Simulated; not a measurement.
# AsBr− (doublet): correlated methods under varied settings at distance As1–Br2 = 1.918 Å

What do other methods and options give for AsBr− (doublet) at this geometry, and how long do they take?

Method: the settings change from run to run; program: unnamed code, Gaussian basis.

20 further runs of the same task are left out: 1 for a known fault of the program, 18 that didn't finish, 1 set aside as unsound or not needed.

## 1. The geometry

The geometry derives from a PBE0/def2-TZVPD stationary point (not a proven minimum). One bond is set to the value named and the two fragments are kept rigid. No spin-orbit coupling is included. The filled d shell of As, Br may be among the frozen orbitals whatever the setting's name suggests; the logs give the count.

2 atoms, charge -1, spin multiplicity 2.

Atoms are counted from 1 here; the program's logs count them from 0.

Bond lengths: As1–Br2 1.918 Å.

## 2. HF/cc-pVDZ

The input, in.yaml:

```yaml
crystal:
  periodic: [false, false, false]
  atoms:
    - {symbol: As, position_ang: [0.000000, 0.000000, 0.000000]}
    - {symbol: Br, position_ang: [0.000000, 0.000000, 1.918000]}
basis:
  gaussian: {orbitals: cc-pVDZ}
total_charge: -1
magnetization: {spin_polarized: false, initial_magnetization: 1}
hamiltonian: {xc: hf}
scf: {lower_state_search: light}
output: {orbitals: {seedname: orbitals}}
```

Run with:

```bash
dft run in.yaml --threads 1 --pin off --events-out ev --progress --plain --max-ram 2393MiB
```

Standard output:

```text
Functional definition: HF
  name "HF"
  cite "Fock, Z. Phys. 61, 126 (1930) doi:10.1007/BF01340294"
  parent pbe
  exchange = exact_x
  correlation = 0
644 factors; integrals over basis functions are off by at most 8.0e-4 eV
mean field evaluation 1: about -130788.8309 eV, gradient 2.1e1 eV
mean field evaluation 2: about -130788.8339 eV, gradient 2.1e1 eV
mean field evaluation 4: about -130790.5039 eV, gradient 1.1e0 eV
mean field evaluation 8: about -130790.5161 eV, gradient 5.4e-5 eV
mean field evaluation 16: about -130790.5161 eV, gradient 1.4e-5 eV
mean field -130790.51613011 eV, -4806.4628147856 hartree, gradient 1.4e-5 eV, S^2 0.750000; 0 other end points of the search recorded, 0 dependent functions left out
reference -130790.51613011 eV, -4806.4628147856 hartree; 35, 34 occupied and 19, 20 virtual orbitals, 644 factors
Total energy: -130790.51613011 eV, -4806.4628147856 hartree
```

It took 0.78 s on 1 thread of AMD EPYC 9R45, shared host.

## 3. MRCISD+Q(7,4)/STO-3G

The input, in.yaml:

```yaml
crystal:
  periodic: [false, false, false]
  atoms:
    - {symbol: As, position_ang: [0.000000, 0.000000, 0.000000]}
    - {symbol: Br, position_ang: [0.000000, 0.000000, 1.918000]}
basis:
  gaussian: {orbitals: STO-3G}
total_charge: -1
magnetization: {spin_polarized: false, initial_magnetization: 1}
correlation: {method: fic_mrcisd_q, electrons: outside_noble_gas, active_space: {window: {electrons: 7, orbitals: 4}}}
scf: {lower_state_search: full}
```

Same command.

Standard output, cut to the lines that bear on the results:

```text
Functional definition: HF
  name "HF"
  cite "Fock, Z. Phys. 61, 126 (1930) doi:10.1007/BF01340294"
  parent pbe
[...]
355 factors; integrals over basis functions are off by at most 1.6e-5 eV
[...]
mean field -129354.41669846 eV, -4753.6871340955 hartree, gradient 1.8e-6 eV, S^2 0.750000; 6 other end points of the search recorded, 0 dependent functions left out
reference -129354.41669846 eV, -4753.6871340955 hartree; 35, 34 occupied and 1, 2 virtual orbitals, 355 factors
state -129354.41669846 eV, -4753.6871340955 hartree
contracted CI cycle   1: correlation 0.00000000 eV, 0.0000000000 hartree, residual 3.33e0 eV
contracted CI cycle   2: correlation -0.29808024 eV, -0.0109542469 hartree, residual 7.30e-1 eV
contracted CI cycle   3: correlation -0.31430293 eV, -0.0115504198 hartree, residual 1.97e-1 eV
contracted CI cycle   4: correlation -0.31557884 eV, -0.0115973086 hartree, residual 5.21e-2 eV
contracted CI cycle   5: correlation -0.31566471 eV, -0.0116004640 hartree, residual 1.79e-2 eV
contracted CI cycle   6: correlation -0.31567530 eV, -0.0116008533 hartree, residual 3.55e-3 eV
contracted CI cycle   7: correlation -0.31567561 eV, -0.0116008649 hartree, residual 5.40e-4 eV
state -129354.41669846 eV, -4753.6871340955 hartree; corrected -129354.73551651 eV, -4753.6988504428 hartree
WARN: 3 active orbitals are nearly empty or full. The corrections depend on them more than the energy does, and are more stable in an active space without them
Total energy: -129354.73551651 eV, -4753.6988504428 hartree
```

Run time: 1.1 s. Hardware: 1 thread of AMD EPYC 9R45, shared host.

From the report: 2 determinants; active occupations 2.00, 2.00, 2.00, 1.00. The report marks this result as in doubt.

## 4. CCSD(T) on ROHF/6-31G

The input, in.yaml:

```yaml
crystal:
  periodic: [false, false, false]
  atoms:
    - {symbol: As, position_ang: [0.000000, 0.000000, 0.000000]}
    - {symbol: Br, position_ang: [0.000000, 0.000000, 1.918000]}
basis:
  gaussian: {orbitals: 6-31G}
total_charge: -1
magnetization: {spin_polarized: false, initial_magnetization: 1}
hamiltonian: {pseudopotentials: {relativity: scalar}}
correlation: {method: ccsd_t, electrons: outside_noble_gas}
```

Same command.

Standard output, cut to the lines that bear on the results:

```text
Functional definition: HF
  name "HF"
  cite "Fock, Z. Phys. 61, 126 (1930) doi:10.1007/BF01340294"
  parent pbe
[...]
522 factors; integrals over basis functions are off by at most 2.1e-4 eV
[...]
mean field -131991.85305723 eV, -4850.6111325617 hartree, gradient 1.2e-6 eV, S^2 0.750000; 2 other end points of the search recorded, 0 dependent functions left out
[...]
28 core orbitals not correlated: weight in the atoms' cores, before any rotation towards them, 0.997 or more for the frozen orbitals, at most 0.002 for the correlated occupied ones
reference -131991.85305723 eV, -4850.6111325617 hartree; 7, 6 occupied and 23, 24 virtual orbitals, 522 factors
second order -1.86523985 eV of doubles, -0.01537563 eV of singles
cycle   1  -2.12791504 eV  change   -2.5e-1 eV  update   4.3e-2
[...]
cycle   8  -2.22489497 eV  change   -1.1e-5 eV  update   1.4e-5
perturbative correction -0.03715621 eV, -0.0013654654 hartree
Total energy: -131994.11510840 eV, -4850.6942614092 hartree
Relativity: scalar
```

It took 1.9 s on 1 thread of AMD EPYC 9R45, shared host.

From the report: correlation -2.2621 eV; T1 0.011; largest double amplitude 0.04.

## 5. BCCD(T) on ROHF/cc-pVDZ

The input, in.yaml:

```yaml
crystal:
  periodic: [false, false, false]
  atoms:
    - {symbol: As, position_ang: [0.000000, 0.000000, 0.000000]}
    - {symbol: Br, position_ang: [0.000000, 0.000000, 1.918000]}
basis:
  gaussian: {orbitals: cc-pVDZ}
total_charge: -1
magnetization: {spin_polarized: false, initial_magnetization: 1}
correlation: {method: bccd_t, electrons: outside_noble_gas}
scf: {lower_state_search: off}
```

The command is unchanged.

Standard output, cut to the lines that bear on the results:

```text
Functional definition: HF
  name "HF"
  cite "Fock, Z. Phys. 61, 126 (1930) doi:10.1007/BF01340294"
  parent pbe
[...]
644 factors; integrals over basis functions are off by at most 8.0e-4 eV
[...]
mean field -130790.51613011 eV, -4806.4628147856 hartree, gradient 1.4e-6 eV, S^2 0.750000; 0 other end points of the search recorded, 0 dependent functions left out
28 core orbitals not correlated: weight in the atoms' cores, before any rotation towards them, 0.998 or more for the frozen orbitals, at most 0.001 for the correlated occupied ones
reference -130790.51613011 eV, -4806.4628147856 hartree; 7, 6 occupied and 19, 20 virtual orbitals, 644 factors
second order -5.40175659 eV of doubles, -0.05819117 eV of singles
cycle   1  -5.86310811 eV  change   -4.0e-1 eV  update   4.9e-2
[...]
cycle   8  -5.99178054 eV  change   -5.4e-6 eV  update   1.5e-5
perturbative correction -0.11864157 eV, -0.0043599971 hartree
Total energy: -130796.62655222 eV, -4806.6873686564 hartree
Checks for a lower state left out: stability, starts, cluster_reference, orbital_swaps, neighbouring_geometries, increment
```

Run time: 1.1 s. Hardware: 1 thread of AMD EPYC 9R45, shared host.

From the report: correlation -6.1104 eV; largest double amplitude 0.04.

## 6. CCSDT on UHF/STO-3G

The input, in.yaml:

```yaml
crystal:
  periodic: [false, false, false]
  atoms:
    - {symbol: As, position_ang: [0.000000, 0.000000, 0.000000]}
    - {symbol: Br, position_ang: [0.000000, 0.000000, 1.918000]}
basis:
  gaussian: {orbitals: STO-3G}
total_charge: -1
magnetization: {spin_polarized: true, initial_magnetization: 1}
correlation: {method: ccsdt, electrons: all}
```

Same command.

Standard output, cut to the lines that bear on the results:

```text
Functional definition: HF
  name "HF"
  cite "Fock, Z. Phys. 61, 126 (1930) doi:10.1007/BF01340294"
  parent pbe
[...]
437 factors; integrals over basis functions are off by at most 3.5e-8 eV
[...]
mean field -129354.43251627 eV, -4753.6877153893 hartree, gradient 2.7e-6 eV, S^2 0.751812; 2 other end points of the search recorded, 0 dependent functions left out
reference -129354.43251627 eV, -4753.6877153893 hartree; 35, 34 occupied and 1, 2 virtual orbitals, 437 factors
second order -0.24036184 eV of doubles, -0.00000000 eV of singles
cycle   1  -0.29072189 eV  change   -5.0e-2 eV  update   2.2e-2
[...]
cycle   9  -0.32034374 eV  change   -1.3e-7 eV  update   2.5e-6
Total energy: -129354.75286001 eV, -4753.6994878048 hartree
```

It took 2.5 s on 1 thread of AMD EPYC 9R45, shared host.

From the report: ⟨S²⟩ of the determinant 0.752 (pure doublet: 0.75); correlation -0.3203 eV; T1 0.002; largest double amplitude 0.06.

## 7. NEVPT2(3,9)/def2-SVP

The input, in.yaml:

```yaml
crystal:
  periodic: [false, false, false]
  atoms:
    - {symbol: As, position_ang: [0.000000, 0.000000, 0.000000]}
    - {symbol: Br, position_ang: [0.000000, 0.000000, 1.918000]}
basis:
  gaussian: {orbitals: def2-SVP}
total_charge: -1
magnetization: {spin_polarized: false, initial_magnetization: 1}
correlation: {method: sc_nevpt2, electrons: outside_noble_gas, active_space: {window: {electrons: 3, orbitals: 9}}}
scf: {lower_state_search: off}
```

The command is unchanged.

Standard output, cut to the lines that bear on the results:

```text
Functional definition: HF
  name "HF"
  cite "Fock, Z. Phys. 61, 126 (1930) doi:10.1007/BF01340294"
  parent pbe
[...]
619 factors; integrals over basis functions are off by at most 8.2e-4 eV
[...]
mean field -130775.97883442 eV, -4805.9285790227 hartree, gradient 3.1e-6 eV, S^2 0.750000; 0 other end points of the search recorded, 0 dependent functions left out
reference -130775.97883442 eV, -4805.9285790227 hartree; 35, 34 occupied and 29, 30 virtual orbitals, 619 factors
state -130776.79860688 eV, -4805.9587051049 hartree
state -130776.79860688 eV, -4805.9587051049 hartree; corrected -130781.53253338 eV, -4806.1326736951 hartree
Total energy: -130781.53253338 eV, -4806.1326736951 hartree
Checks for a lower state left out: stability, starts, cluster_reference, orbital_swaps, neighbouring_geometries, increment
```

Run time: 3.5 s. Hardware: 1 thread of AMD EPYC 9R45, shared host.

From the report: 324 determinants; active occupations 1.96, 1.00, 0.01, 0.01, 0.01, 0.01, 0.00, 0.00, 0.00.

## 8. HF/aug-cc-pVDZ

The input, in.yaml:

```yaml
crystal:
  periodic: [false, false, false]
  atoms:
    - {symbol: As, position_ang: [0.000000, 0.000000, 0.000000]}
    - {symbol: Br, position_ang: [0.000000, 0.000000, 1.918000]}
basis:
  gaussian: {orbitals: aug-cc-pVDZ}
total_charge: -1
magnetization: {spin_polarized: false, initial_magnetization: 1}
hamiltonian: {xc: hf}
output: {forces: true, orbitals: {seedname: orbitals}}
```

Launched as before.

Standard output:

```text
Functional definition: HF
  name "HF"
  cite "Fock, Z. Phys. 61, 126 (1930) doi:10.1007/BF01340294"
  parent pbe
  exchange = exact_x
  correlation = 0
819 factors; integrals over basis functions are off by at most 7.2e-4 eV
mean field evaluation 1: about -130788.6837 eV, gradient 2.4e1 eV
mean field evaluation 2: about -130788.6836 eV, gradient 2.4e1 eV
mean field evaluation 4: about -130791.1464 eV, gradient 1.5e0 eV
mean field evaluation 8: about -130791.1739 eV, gradient 3.7e-2 eV
mean field evaluation 16: about -130791.1739 eV, gradient 3.8e-5 eV
mean field -130791.17389559 eV, -4806.4869872213 hartree, gradient 3.8e-5 eV, S^2 0.750000; 0 other end points of the search recorded, 0 dependent functions left out
the calculation of the forces begins
reference -130791.17389559 eV, -4806.4869872213 hartree; 35, 34 occupied and 37, 38 virtual orbitals, 819 factors
Total energy: -130791.17389559 eV, -4806.4869872213 hartree
Atom 0 at     0.000000     0.000000     0.000000 Å, force     0.000000    -0.000000   -16.155311 eV/Å
Atom 1 at     0.000000     0.000000     1.918000 Å, force    -0.000000     0.000000    16.155311 eV/Å
Dipole moment:     0.000000    -0.000000     0.800463 e Å
```

Run time: 1.8 s. Hardware: 1 thread of AMD EPYC 9R45, shared host.

## 9. BCCD/aug-cc-pVDZ

The input, in.yaml:

```yaml
crystal:
  periodic: [false, false, false]
  atoms:
    - {symbol: As, position_ang: [0.000000, 0.000000, 0.000000]}
    - {symbol: Br, position_ang: [0.000000, 0.000000, 1.918000]}
basis:
  gaussian: {orbitals: aug-cc-pVDZ}
total_charge: -1
magnetization: {spin_polarized: true, initial_magnetization: 1}
hamiltonian: {xc: {name: PBE0}}
correlation: {method: bccd, electrons: outside_noble_gas}
scf: {lower_state_search: light}
```

Launched as before.

Standard output, cut to the lines that bear on the results:

```text
Functional definition: PBE0
  name "PBE0"
  cite "Adamo & Barone, J. Chem. Phys. 110, 6158 (1999) doi:10.1063/1.478522"
  cite "Perdew, Burke & Ernzerhof, Phys. Rev. Lett. 77, 3865 (1996) doi:10.1103/PhysRevLett.77.3865"
  parent pbe
[...]
819 factors; integrals over basis functions are off by at most 7.2e-4 eV
[...]
mean field -130869.13310356 eV, -4809.3519352713 hartree, gradient 8.4e-6 eV, S^2 0.754428; 2 other end points of the search recorded, 0 dependent functions left out
28 core orbitals not correlated: weight in the atoms' cores, before any rotation towards them, 0.998 or more for the frozen orbitals, at most 0.001 for the correlated occupied ones
reference -130790.90970439 eV, -4806.4772783735 hartree; 7, 6 occupied and 37, 38 virtual orbitals, 819 factors
second order -6.03019581 eV of doubles, -0.12513377 eV of singles
cycle   1  -6.43670600 eV  change   -2.9e-1 eV  update   5.6e-2
[...]
cycle  11  -6.59428878 eV  change   -4.2e-6 eV  update   8.0e-6
Total energy: -130797.50399317 eV, -4806.7196140164 hartree
```

Wall time 4.4 s (1 thread of AMD EPYC 9R45, shared host).

From the report: ⟨S²⟩ of the determinant 0.754 (pure doublet: 0.75); correlation -6.5943 eV; largest double amplitude 0.04.

## 10. CASSCF(9,5)/def2-SVP

The input, in.yaml:

```yaml
crystal:
  periodic: [false, false, false]
  atoms:
    - {symbol: As, position_ang: [0.000000, 0.000000, 0.000000]}
    - {symbol: Br, position_ang: [0.000000, 0.000000, 1.918000]}
basis:
  gaussian: {orbitals: def2-SVP}
total_charge: -1
magnetization: {spin_polarized: false, initial_magnetization: 1}
correlation: {active_space: {window: {electrons: 9, orbitals: 5}, states: [{multiplicity: 2, weights: [1, 1]}]}}
output: {forces: true}
```

The command is unchanged.

Standard output, cut to the lines that bear on the results:

```text
Functional definition: HF
  name "HF"
  cite "Fock, Z. Phys. 61, 126 (1930) doi:10.1007/BF01340294"
  parent pbe
[...]
968 factors; integrals over basis functions are off by at most 1.8e-7 eV
[...]
mean field -130775.97900888 eV, -4805.9285854340 hartree, gradient 3.3e-6 eV, S^2 0.750000; 2 other end points of the search recorded, 0 dependent functions left out
reference -130775.97900888 eV, -4805.9285854340 hartree; 35, 34 occupied and 29, 30 virtual orbitals, 968 factors
state -130775.96736741 eV, -4805.9281576178 hartree
state -130775.96736741 eV, -4805.9281576178 hartree
[...]
Total energy: -130775.96736741 eV, -4805.9281576178 hartree
Atom 0 at     0.000000     0.000000     0.000000 Å, force    -0.000000    -0.000000   -16.407036 eV/Å
Atom 1 at     0.000000     0.000000     1.918000 Å, force    -0.000000     0.000000    16.407036 eV/Å
Dipole moment:    -0.000000     0.000000     0.651603 e Å
```

Wall time 2.6 s (1 thread of AMD EPYC 9R45, shared host).

From the report: 5 determinants; active occupations (of the averaged states) 2.00, 2.00, 2.00, 1.50, 1.50.

## 11. The runs in one table

Where basis and cores are those of an earlier UCCSDT(Q)/aug-cc-pVDZ run (-130797.9731 eV), and the state is the same kind, the miss against it is given. † marks a result that the program doubts.

```csv
level,correlated,functions,energy (eV),from UCCSDT(Q) (meV),time
HF/cc-pVDZ,,54,-130790.5161,,0.78 s
"MRCISD+Q(7,4)/STO-3G †",outside noble gas,36,-129354.7355,,1.1 s
CCSD(T) on ROHF/6-31G (relativity set),outside noble gas,58,-131994.1151,,1.9 s
BCCD(T) on ROHF/cc-pVDZ,outside noble gas,54,-130796.6266,,1.1 s
CCSDT on UHF/STO-3G,all,36,-129354.7529,,2.5 s
"NEVPT2(3,9)/def2-SVP",outside noble gas,64,-130781.5325,,3.5 s
HF/aug-cc-pVDZ,,72,-130791.1739,6799.2,1.8 s
BCCD/aug-cc-pVDZ (on PBE0 orbitals),outside noble gas,72,-130797.5040,469.1,4.4 s
"CASSCF(9,5)/def2-SVP (mean of several states)",,64,-130775.9674,,2.6 s
```

## 12. What came out

| quantity | value |
| --- | --- |
| runs | 9 |
| quickest | HF/cc-pVDZ, 0.78 s |
| slowest | BCCD/aug-cc-pVDZ (on PBE0 orbitals), 4.4 s |

What this shows: Total energies in different bases, with other cores or another treatment of relativity can't be set against each other. BCCD/aug-cc-pVDZ (on PBE0 orbitals) took 6 times as long as HF/cc-pVDZ; the jobs differ in more than the method. Hartree-Fock, CASSCF and CASCI lack dynamic correlation by design. Cores frozen from Kohn-Sham orbitals shift the total energy.
